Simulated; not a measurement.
# BGeH (singlet): wave-function methods side by side at distance B2–H3 = 1.431 Å, cc-pVDZ

Aim: climb from Hartree-Fock through coupled cluster and multireference methods for BGeH (singlet) at one geometry and basis, and see what each rung misses.

Program: an electronic-structure code, Gaussian basis. Level of theory: cc-pVDZ, core rule «outside noble gas», up to 15 orbitals frozen. These are calculated values, not measurements.

Plan: UHF; CCSD(T) on RHF; CCSD(T) on UHF; BCCD(T) on RHF; CISD; CCSDT(Q) on RHF; CCSDT(Q) on UHF; CASSCF and MRCISD+Q, 2 electrons in 2 orbitals; CASSCF and NEVPT2, 2 electrons in 2 orbitals; CASSCF and MRCISD+Q, 8 electrons in 9 orbitals; CASSCF and NEVPT2, 8 electrons in 9 orbitals.

16 further runs of the same task are left out: 12 that didn't finish, 4 set aside as unsound or not needed.

## (1) The system

The geometry derives from a PBE0/def2-TZVP stationary point (not a proven minimum). One bond is set to the value named and the two fragments are kept rigid. No spin-orbit coupling is included. The filled d shell of Ge may be among the frozen orbitals whatever the setting's name suggests; the logs give the count.

3 atoms, charge 0, spin multiplicity 1.

Atoms are counted from 1 here; the program's logs count them from 0.

Bond lengths: Ge1–B2 1.963 Å, B2–H3 1.431 Å. Angles: Ge1–B2–H3 180.0°.

In the tables R marks a restricted determinant and U an unrestricted one; 'pair' is the active space of 2 electrons in 2 orbitals; 'valence' is the active space of 8 electrons in 9 orbitals; energies count from the table's Hartree-Fock row.

## (2) UHF

Contents of in.yaml:

```yaml
crystal:
  periodic: [false, false, false]
  atoms:
    - {symbol: Ge, position_ang: [0.000000, 0.000000, 1.785540]}
    - {symbol: B, position_ang: [0.000000, 0.000000, -0.177270]}
    - {symbol: H, position_ang: [0.000000, 0.000000, -1.608270]}
basis:
  gaussian: {orbitals: cc-pVDZ}
magnetization: {spin_polarized: true, initial_magnetization: 0}
hamiltonian: {xc: hf}
output: {orbitals: {seedname: orbitals}}
```

Run with:

```
$ dft run in.yaml --threads 1 --pin off --events-out ev --progress --plain --max-ram 2393MiB
```

Standard output:

```text
Functional definition: HF
  name "HF"
  cite "Fock, Z. Phys. 61, 126 (1930) doi:10.1007/BF01340294"
  parent pbe
  exchange = exact_x
  correlation = 0
506 factors; integrals over basis functions are off by at most 1.1e-3 eV
mean field evaluation 1: about -57155.6371 eV, gradient 6.0e0 eV
mean field evaluation 2: about -57155.6461 eV, gradient 6.1e0 eV
mean field evaluation 4: about -57156.2364 eV, gradient 5.0e-1 eV
mean field evaluation 8: about -57156.2431 eV, gradient 9.4e-2 eV
mean field evaluation 16: about -57156.3898 eV, gradient 9.3e-1 eV
mean field evaluation 32: about -57157.1161 eV, gradient 2.6e-5 eV
mean field evaluation 64: about -57156.3480 eV, gradient 2.8e-3 eV
mean field evaluation 96: about -57156.4246 eV, gradient 3.0e0 eV
mean field evaluation 128: about -57156.2435 eV, gradient 2.1e-2 eV
mean field -57157.11613544 eV, -2100.4852754927 hartree, gradient 1.0e-5 eV, S^2 1.010868; 6 other end points of the search recorded, 0 dependent functions left out
reference -57157.11613544 eV, -2100.4852754927 hartree; 19, 19 occupied and 27, 27 virtual orbitals, 506 factors
Total energy: -57157.11613544 eV, -2100.4852754927 hartree
```

It took 1.2 s on 1 thread of Intel Xeon 6975P-C, shared host.

From the report: ⟨S²⟩ of the determinant 1.011 (pure singlet: 0.00). The determinant is far from a pure spin state, so its energy mixes those of several spin states (harmless only where they are near-degenerate, as at dissociation).

The unrestricted solution breaks the spin symmetry, so the restricted determinant is unstable here.

## (3) CCSD(T) on RHF

Edit in.yaml of step 2 so:

```diff
@@ -8,4 +8,3 @@
   gaussian: {orbitals: cc-pVDZ}
-magnetization: {spin_polarized: true, initial_magnetization: 0}
-hamiltonian: {xc: hf}
-output: {orbitals: {seedname: orbitals}}
+magnetization: {spin_polarized: false}
+correlation: {method: ccsd_t, electrons: outside_noble_gas}
```

Launched as before.

Standard output, cut to the lines that bear on the results:

```text
Functional definition: HF
  name "HF"
  cite "Fock, Z. Phys. 61, 126 (1930) doi:10.1007/BF01340294"
  parent pbe
[...]
506 factors; integrals over basis functions are off by at most 1.1e-3 eV
[...]
mean field -57156.24348774 eV, -2100.4532062811 hartree, gradient 7.9e-7 eV, S^2 0.000000; 6 other end points of the search recorded, 0 dependent functions left out; unrestricted orbitals would lower it
determinant -57156.24348774 eV, -2100.4532062811 hartree, with singles and doubles -57161.02929539 eV, -2100.6290814685 hartree
determinant -57150.71297415 eV, -2100.2499636553 hartree, with singles and doubles -57156.51548600 eV, -2100.4632020329 hartree
15 core orbitals not correlated: weight in the atoms' cores, before any rotation towards them, 1.000 or more for the frozen orbitals, at most 0.000 for the correlated occupied ones
reference -57156.24348774 eV, -2100.4532062811 hartree; 4, 4 occupied and 27, 27 virtual orbitals, 506 factors
second order -3.81817626 eV of doubles, -0.00000000 eV of singles
cycle   1  -4.78614860 eV  change   -3.4e-4 eV  update   3.6e-3
[...]
cycle   8  -4.78850796 eV  change    4.9e-6 eV  update   5.1e-6
perturbative correction -0.20798914 eV, -0.0076434600 hartree
Total energy: -57161.23998484 eV, -2100.6368241629 hartree
```

Wall time 0.94 s (1 thread of Intel Xeon 6975P-C, shared host).

From the report: correlation -4.9965 eV; T1 0.018; largest double amplitude 0.17.

## (4) CCSD(T) on UHF

Edit in.yaml of step 3 so:

```diff
@@ -8,3 +8,3 @@
   gaussian: {orbitals: cc-pVDZ}
-magnetization: {spin_polarized: false}
+magnetization: {spin_polarized: true, initial_magnetization: 0}
 correlation: {method: ccsd_t, electrons: outside_noble_gas}
```

Same command.

Standard output, cut to the lines that bear on the results:

```text
Functional definition: HF
  name "HF"
  cite "Fock, Z. Phys. 61, 126 (1930) doi:10.1007/BF01340294"
  parent pbe
[...]
506 factors; integrals over basis functions are off by at most 1.1e-3 eV
[...]
mean field -57157.11613544 eV, -2100.4852754927 hartree, gradient 2.8e-6 eV, S^2 1.010868; 21 other end points of the search recorded, 0 dependent functions left out
determinant -57157.11613544 eV, -2100.4852754927 hartree, with singles and doubles -57161.49176922 eV, -2100.6460770682 hartree
determinant -57156.34802048 eV, -2100.4570477886 hartree, with singles and doubles -57161.00098477 eV, -2100.6280410723 hartree
determinant -57156.24348774 eV, -2100.4532062811 hartree, with singles and doubles -57161.02927163 eV, -2100.6290805950 hartree
determinant -57155.02521631 eV, -2100.4084356320 hartree, with singles and doubles -57159.52482963 eV, -2100.5737933716 hartree
[...]
determinant -57157.11613544 eV, -2100.4852754927 hartree, with singles and doubles -57161.49869126 eV, -2100.6463314484 hartree
determinant -57156.34802048 eV, -2100.4570477886 hartree, with singles and doubles -57161.00828317 eV, -2100.6283092836 hartree
determinant -57156.24348774 eV, -2100.4532062811 hartree, with singles and doubles -57161.03199708 eV, -2100.6291807538 hartree
15 core orbitals not correlated: weight in the atoms' cores, before any rotation towards them, 0.999 or more for the frozen orbitals, at most 0.000 for the correlated occupied ones
reference -57157.11613544 eV, -2100.4852754927 hartree; 4, 4 occupied and 27, 27 virtual orbitals, 506 factors
second order -3.49306979 eV of doubles, -0.00000000 eV of singles
cycle   1  -4.38255761 eV  change   -1.8e-6 eV  update   1.3e-6
perturbative correction -0.20850955 eV, -0.0076625845 hartree
WARN: the results are in doubt because among natural orbitals full CI differs from the method by +0.531 eV
Total energy: -57161.70720259 eV, -2100.6539940986 hartree
In doubt: among natural orbitals full CI differs from the method by +0.531 eV
```

It took 6.5 s on 1 thread of Intel Xeon 6975P-C, shared host.

From the report: ⟨S²⟩ of the determinant 1.011 (pure singlet: 0.00); correlation -4.5911 eV; T1 0.017; largest double amplitude 0.14. The determinant is far from a pure spin state, so its energy mixes those of several spin states (harmless only where they are near-degenerate, as at dissociation). Mind the lines of doubt at the end of the log.

## (5) BCCD(T) on RHF

Edit in.yaml of step 4 so:

```diff
@@ -8,3 +8,3 @@
   gaussian: {orbitals: cc-pVDZ}
-magnetization: {spin_polarized: true, initial_magnetization: 0}
-correlation: {method: ccsd_t, electrons: outside_noble_gas}
+magnetization: {spin_polarized: false}
+correlation: {method: bccd_t, electrons: outside_noble_gas}
```

Launched as before.

Standard output, cut to the lines that bear on the results:

```text
Functional definition: HF
  name "HF"
  cite "Fock, Z. Phys. 61, 126 (1930) doi:10.1007/BF01340294"
  parent pbe
[...]
506 factors; integrals over basis functions are off by at most 1.1e-3 eV
[...]
mean field -57156.24348774 eV, -2100.4532062811 hartree, gradient 7.9e-7 eV, S^2 0.000000; 6 other end points of the search recorded, 0 dependent functions left out; unrestricted orbitals would lower it
determinant -57156.24348774 eV, -2100.4532062811 hartree, with singles and doubles -57161.02929539 eV, -2100.6290814685 hartree
determinant -57150.71297415 eV, -2100.2499636553 hartree, with singles and doubles -57156.51548600 eV, -2100.4632020329 hartree
15 core orbitals not correlated: weight in the atoms' cores, before any rotation towards them, 1.000 or more for the frozen orbitals, at most 0.000 for the correlated occupied ones
reference -57156.24348774 eV, -2100.4532062811 hartree; 4, 4 occupied and 27, 27 virtual orbitals, 506 factors
second order -3.81817626 eV of doubles, -0.00000000 eV of singles
cycle   1  -4.77854440 eV  change    7.3e-3 eV  update   1.1e-2
[...]
cycle  10  -4.77851087 eV  change    4.2e-6 eV  update   3.9e-6
perturbative correction -0.21726540 eV, -0.0079843560 hartree
Total energy: -57161.23926400 eV, -2100.6367976725 hartree
```

Run time: 0.99 s. Hardware: 1 thread of Intel Xeon 6975P-C, shared host.

From the report: correlation -4.9958 eV; largest double amplitude 0.17.

## (6) CISD

Edit in.yaml of step 5 so:

```diff
@@ -8,3 +8,2 @@
   gaussian: {orbitals: cc-pVDZ}
-magnetization: {spin_polarized: false}
-correlation: {method: bccd_t, electrons: outside_noble_gas}
+correlation: {active_space: {ras: {orbitals: [4, 0, 27], electrons: 8, max_holes: 2, max_particles: 2}, fixed_orbitals: true}}
```

Launched as before.

Standard output:

```text
Functional definition: HF
  name "HF"
  cite "Fock, Z. Phys. 61, 126 (1930) doi:10.1007/BF01340294"
  parent pbe
  exchange = exact_x
  correlation = 0
506 factors; integrals over basis functions are off by at most 1.1e-3 eV
mean field evaluation 1: about -57155.6371 eV, gradient 8.5e0 eV
mean field evaluation 2: about -57155.6461 eV, gradient 8.6e0 eV
mean field evaluation 4: about -57156.2364 eV, gradient 7.1e-1 eV
mean field evaluation 8: about -57156.2435 eV, gradient 2.2e-3 eV
mean field evaluation 16: about -57137.4640 eV, gradient 1.1e1 eV
mean field evaluation 32: about -57156.2435 eV, gradient 3.1e-3 eV
mean field -57156.24348774 eV, -2100.4532062811 hartree, gradient 7.9e-7 eV, S^2 0.000000; 6 other end points of the search recorded, 0 dependent functions left out
reference -57156.24348774 eV, -2100.4532062811 hartree; 19, 19 occupied and 27, 27 virtual orbitals, 506 factors
state -57160.64661382 eV, -2100.6150181801 hartree
Total energy: -57160.64661382 eV, -2100.6150181801 hartree
```

Wall time 0.93 s (1 thread of Intel Xeon 6975P-C, shared host).

From the report: 4,581 determinants.

## (7) CCSDT(Q) on RHF

Edit in.yaml of step 6 so:

```diff
@@ -8,2 +8,3 @@
   gaussian: {orbitals: cc-pVDZ}
-correlation: {active_space: {ras: {orbitals: [4, 0, 27], electrons: 8, max_holes: 2, max_particles: 2}, fixed_orbitals: true}}
+magnetization: {spin_polarized: false}
+correlation: {method: ccsdt_q, electrons: outside_noble_gas}
```

The command is unchanged.

Standard output, cut to the lines that bear on the results:

```text
Functional definition: HF
  name "HF"
  cite "Fock, Z. Phys. 61, 126 (1930) doi:10.1007/BF01340294"
  parent pbe
[...]
858 factors; integrals over basis functions are off by at most 2.0e-7 eV
[...]
mean field -57156.24352069 eV, -2100.4532074919 hartree, gradient 8.5e-7 eV, S^2 0.000000; 5 other end points of the search recorded, 0 dependent functions left out; unrestricted orbitals would lower it
determinant -57156.24352069 eV, -2100.4532074919 hartree, with singles and doubles -57161.02933264 eV, -2100.6290828374 hartree
determinant -57150.71301750 eV, -2100.2499652484 hartree, with singles and doubles -57156.51552574 eV, -2100.4632034934 hartree
15 core orbitals not correlated: weight in the atoms' cores, before any rotation towards them, 1.000 or more for the frozen orbitals, at most 0.000 for the correlated occupied ones
reference -57156.24352069 eV, -2100.4532074919 hartree; 4, 4 occupied and 27, 27 virtual orbitals, 858 factors
second order -3.81819831 eV of doubles, -0.00000000 eV of singles
cycle   1  -4.43007660 eV  change   -6.1e-1 eV  update   9.4e-2
[...]
cycle  26  -5.09612500 eV  change    4.2e-7 eV  update   1.1e-7
perturbative correction -0.06564181 eV, -0.0024122921 hartree
WARN: these amplitudes may be one of several solutions (largest doubles amplitude 0.63, level shift 0.00 eV)
Total energy: -57161.40528749 eV, -2100.6428989233 hartree
```

Wall time 2.4 s (1 thread of Intel Xeon 6975P-C, shared host).

From the report: correlation -5.1618 eV; T1 0.017; largest double amplitude 0.63. The report flags that the cluster equations may have other roots.

(Part 1 of 2 ends here.)
